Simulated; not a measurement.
# HfO2: stress in a strained cell

Aim: deform HfO2 (zz strain of -1 %) and compute stress, forces and field gradients with LAPW, PAW and all-electron datasets made for the crystal.

Method: DFT LDA, scalar-relativistic.

## Step 1: The starting structure

Symmetry: Fm-3m, No. 225, cubic system. The conventional cell has a = 5.115 Å, b = 5.115 Å, c = 5.115 Å, α = 90.00°, β = 90.00°, γ = 90.00°. Hf (site symmetry m-3m) is surrounded by 8 O at 2.21 Å. O (site symmetry -43m) has 4 Hf at 2.21 Å as nearest neighbours.

Coordinates:

```
Hf O
1.0
     0.00000    2.55750    2.55750
     2.55750    0.00000    2.55750
     2.55750    2.55750    0.00000
Hf O
1 2
Cartesian
  0.0000 0.0000 0.0000
  1.2788 1.2788 1.2788
  3.8363 3.8363 3.8363
```

Atoms are numbered in the order of the input: Hf1, O2, O3.

## Step 2: The deformed structure

Space group Fm-3m before, I4/mmm after.

## Step 3: Full-potential LAPW

Input file input.yaml:

```yaml
crystal:
  lattice:
    - [0.0, 2.5575, 2.531925]
    - [2.5575, 0.0, 2.531925]
    - [2.5575, 2.5575, 0.0]
  atoms:
    - { symbol: Hf, position: [0.0, 0.0, 0.0] }
    - { symbol: O, position: [0.25, 0.25, 0.25] }
    - { symbol: O, position: [0.75, 0.75, 0.75] }
kpoints:
  mp_grid: { grid: [9, 9, 9] }
  band_path:
    path:
      - [0.0, 0.0, 0.0]
      - [0.0, 0.5, 0.5]
      - [0.25, 0.75, 0.5]
      - [0.0, 0.5, 0.0]
      - [0.0, 0.0, 0.0]
      - [0.5, 0.5, 0.0]
      - [0.3775380063, 0.6224619937, 0.0]
      - [-0.3775380063, 0.3775380063, 0.0]
      - [0.0, 0.0, 0.0]
    npoints: 5
scf:
  occupations: { method: fermi_dirac, width: 0.01 }
hamiltonian:
  xc: lda
  pseudopotentials: { kind: all_electron, lapw: { basis_error: 0.001 } }
output:
  forces: true
  stress: true
  eigenvalues: true
```

Started as:

```console
$ dft run input.yaml --threads 1 --pin off --max-ram 6144MiB --backend cpu --events-out ev --progress --plain --runs-dir out
```

Standard output, shortened:

```text
LAPW: plane waves up to 9.906 Å⁻¹, error target 1.0e-3 eV per atom; small_component_spin mean_spin; O in spheres of 0.948 Å, 8 of its electrons in bands, Dirac shells []; Hf in spheres of 1.259 Å, 42 of its electrons in bands, Dirac shells []
[...]
Pseudopotentials: kind: all_electron
Pseudopotential: Hf, LAPW, valence charge 42, Koelling and Harmon's equation, gaussian nucleus
Pseudopotential: O, LAPW, valence charge 8, Koelling and Harmon's equation, gaussian nucleus
Functional definition: SPW92
[...]
Crystal: 3 atoms, lattice volume = 33.122 Å³
Basis set: ecut = 373.8479371051223 eV, 535 PW (Γ), exchange–correlation at level 2
Bands: 35, of which v1, the nominal top of the filled ones, is band 29 counted from 1 (28 counted from 0)
Symmetry: 16 space group operations
Space group: I4/mmm (ITA 139), of the structure as read, at distance tolerance 3.2e-5 Å
k-points: 75 of 729
[...]
SCF iter   1: F=—  HF=-414088.097752 eV  |F-HF|=—  |Δ(HF+E_count)|=         —  Δρ=1.39e-1  dr2=7.39e0  ethr=1.27e-2  ⟨swp⟩=2.0  Hψ=16321  notcnv=0
[...]
the basis was enlarged: its passes take 241.5 KiB over the memory plan, 1 of 1 planned eigensolver slots
[...]
SCF iter  10: F=-414083.945417 eV  HF=-414083.945417 eV  |F-HF|=3.49e-9  |Δ(HF+E_count)|=   5.78e-8  Δρ=2.42e-6  dr2=2.54e-9  ethr=2.14e-10  ⟨swp⟩=2.0  Hψ=7875  notcnv=0
[...]
NSCF: frozen V_eff on 41 k-points
SCF converged after 10 iterations
Free energy (F): -414083.945417 eV
[...]
E sigma→0 (E₀):  -414083.945417 eV
Fermi energy:    17.374452 eV
[...]
--- Forces (eV/Å), atoms counted from 1 ---
  atom   1  Hf    -0.00000000     0.00000000    -0.00000000
  atom   2  O      0.00000000     0.00000000     0.00000000
  atom   3  O      0.00000000     0.00000000     0.00000000
[...]
--- Stress (GPa, compression-positive) ---
      -15.810586       0.000000       0.000000
        0.000000     -15.810586       0.000000
        0.000000       0.000000     -11.268668
  P = ⅓ Tr σ = -14.2966 GPa (-142.966 kbar)
--- Band table (eV; the first three rows and the last of 75) ---
[...]
```

It took 35 s on 1 thread of Arm Neoverse V2, shared host; peak memory 0.5 GiB.

In short: pressure -14.30 GPa; gap 3.45 eV.

## Step 4: Frozen-core PAW

Input file input.yaml:

```yaml
crystal:
  lattice:
    - [0.0, 2.5575, 2.531925]
    - [2.5575, 0.0, 2.531925]
    - [2.5575, 2.5575, 0.0]
  atoms:
    - { symbol: Hf, position: [0.0, 0.0, 0.0] }
    - { symbol: O, position: [0.25, 0.25, 0.25] }
    - { symbol: O, position: [0.75, 0.75, 0.75] }
kpoints:
  mp_grid: { grid: [9, 9, 9] }
scf:
  occupations: { method: fermi_dirac, width: 0.01 }
hamiltonian:
  xc: lda
  pseudopotentials: { kind: paw }
output:
  forces: true
  stress: true
  eigenvalues: true
  efg: { contact_densities: true }
```

Started as:

```console
$ dft run input.yaml --threads 1 --pin off --max-ram 6144MiB --backend cpu --events-out ev --progress --plain --runs-dir out
```

Standard output, shortened:

```text
Hf: output.efg is read without spin–orbit coupling, which moves field gradients at and beside such atoms by some per cent and up to a factor of two; PAW files take it under magnetization.noncollinear and magnetization.spin_orbit
[...]
Pseudopotentials: kind: paw
Pseudopotential: Hf, paw, valence charge 26, recommended cutoff 420 eV (normal)
Pseudopotential: O, paw, valence charge 6, recommended cutoff 420 eV (normal)
[... 1 set-up line as earlier in the session ...]
[...]
Crystal: 3 atoms, lattice volume = 33.122 Å³
Basis set: ecut = 420 eV, 637 PW (Γ)
Bands: 23, of which v1, the nominal top of the filled ones, is band 19 counted from 1 (18 counted from 0)
[... 2 set-up lines as earlier in the session ...]
k-points: 75 of 729
[...]
  atom   2  O      0.00000000     0.00000000     0.00000000
  atom   3  O      0.00000000     0.00000000     0.00000000
[...]
--- Stress (GPa, compression-positive) ---
      -15.897092       0.000000       0.000000
        0.000000     -15.897092       0.000000
        0.000000       0.000000     -11.359965
  P = ⅓ Tr σ = -14.3847 GPa (-143.847 kbar)
--- PAW observables at the nuclei: V_zz in 10²¹ V/m², potentials from the cell's mean, atoms counted from 1 ---
  atom   1  Hf V_zz =    +1.192002   η = 0.0000   by run symmetry: allowed
            electrostatic potential = -14180.405529 V   contact ρ = 7500155.487135 e/Å³
  atom   2  O  V_zz =    -0.350925   η = 0.0000   by run symmetry: allowed
            electrostatic potential = -630.970263 V   contact ρ = 2124.165475 e/Å³
  atom   3  O  V_zz =    -0.350925   η = 0.0000   by run symmetry: allowed
            electrostatic potential = -630.970263 V   contact ρ = 2124.165475 e/Å³
--- Band table (eV; the first three rows and the last of 75) ---
[... band rows left out ...]
[...]
```

Wall time 3.9 s (1 thread of Arm Neoverse V2, shared host); peak memory 0.39 GiB.

This run gives: pressure -14.38 GPa; gap on the k mesh 3.57 eV (an odd mesh misses the zone boundary); Vzz Hf1 1.19 (η = 0.00), O2 -0.35 (η = 0.00) (10²¹ V/m²).

## Step 5: Datasets made for this crystal

Changes to input.yaml since step 4:

```diff
@@ -15,3 +15,3 @@
   xc: lda
-  pseudopotentials: { kind: paw }
+  pseudopotentials: { kind: all_electron, datasets: crystal }
 output:
```

Started as:

```console
$ dft run input.yaml --threads 1 --pin off --max-ram 6144MiB --backend cpu --events-out ev --progress --plain --runs-dir out
```

Standard output, shortened:

```text
[...]
Hf: output.efg is read without spin–orbit coupling, which moves field gradients at and beside such atoms by some per cent and up to a factor of two; PAW files take it under magnetization.noncollinear and magnetization.spin_orbit
[...]
[... 1 set-up line as earlier in the session ...]
Pseudopotential: Hf, paw, valence charge 26, recommended cutoff 440 eV (normal), Koelling and Harmon's equation, gaussian nucleus
Pseudopotential: O, paw, valence charge 6, recommended cutoff 440 eV (normal), Koelling and Harmon's equation, gaussian nucleus
[... 1 set-up line as earlier in the session ...]
[...]
Crystal: 3 atoms, lattice volume = 33.122 Å³
Basis set: ecut = 440 eV, 709 PW (Γ)
Bands: 23, of which v1, the nominal top of the filled ones, is band 19 counted from 1 (18 counted from 0)
[... 2 set-up lines as earlier in the session ...]
[...]
      -15.810489       0.000000       0.000000
        0.000000     -15.810489       0.000000
        0.000000       0.000000     -11.268497
  P = ⅓ Tr σ = -14.2965 GPa (-142.965 kbar)
--- PAW observables at the nuclei: V_zz in 10²¹ V/m², potentials from the cell's mean, atoms counted from 1 ---
  atom   1  Hf V_zz =    +1.181941   η = 0.0000   by run symmetry: allowed
            electrostatic potential = -14174.402324 V   contact ρ = 7496502.615444 e/Å³
  atom   2  O  V_zz =    -0.346780   η = 0.0000   by run symmetry: allowed
            electrostatic potential = -628.935984 V   contact ρ = 2124.685360 e/Å³
  atom   3  O  V_zz =    -0.346780   η = 0.0000   by run symmetry: allowed
            electrostatic potential = -628.935984 V   contact ρ = 2124.685360 e/Å³
--- Band table (eV; the first three rows and the last of 75) ---
  k-point 0: bands = ["-45.4609", "-14.0118", "-14.0056", "-14.0056", "-2.8539", "0.0418", "4.5572", "4.5580", "4.5580", "4.6210", "4.6210", "4.6213", "4.8381", "10.2169", "10.2297", "10.2297", "14.9177", "14.9177", "15.0498", "19.1695"]
[...]
```

It took 15 s on 1 thread of Arm Neoverse V2, shared host; peak memory 0.65 GiB.

This run gives: pressure -14.30 GPa; gap on the k mesh 3.56 eV (an odd mesh misses the zone boundary); Vzz Hf1 1.18 (η = 0.00), O2 -0.35 (η = 0.00) (10²¹ V/m²).

## Step 6: Stress and forces compared

Stress (GPa, compression positive):

```tsv
method	xx	yy	zz	yz	xz	xy
LAPW	-15.81	-15.81	-11.27	0.00	0.00	0.00
PAW	-15.90	-15.90	-11.36	0.00	0.00	0.00
crystal datasets	-15.81	-15.81	-11.27	0.00	0.00	0.00
```

```
          method  pressure (GPa)  gap on the k mesh (eV)  Vzz Hf1 (10²¹ V/m²)  Vzz O2 (10²¹ V/m²)  SCF cycles, all passes
            LAPW          -14.30                    3.56                    –                   –                      10
             PAW          -14.38                    3.57                 1.19               -0.35                       7
crystal datasets          -14.30                    3.56                 1.18               -0.35                      10
```

## Step 7: Summary of results

```
                                 quantity                                                 value
                                 pressure  LAPW -14.30, PAW -14.38, crystal datasets -14.30 GPa
largest shear or deviatoric stress (LAPW)                                              3.03 GPa
```

What this shows: The largest part of the stress beyond the pressure is 3.03 GPa in size, in the zz component; the atoms are carried along and not relaxed. No run of the undeformed cell stands beside it, so the pressure holds what the given cell had before the change. PAW: stress within 0.09 GPa of LAPW. Crystal datasets: stress within 0.01 GPa of LAPW. Spin-orbit coupling is left out, though the cell holds Hf; in elements this heavy it can shift bands and gaps by tenths of an eV.

These are semilocal Kohn-Sham gaps, which aren't the measured quantity. Such gaps usually fall short of the measured ones.
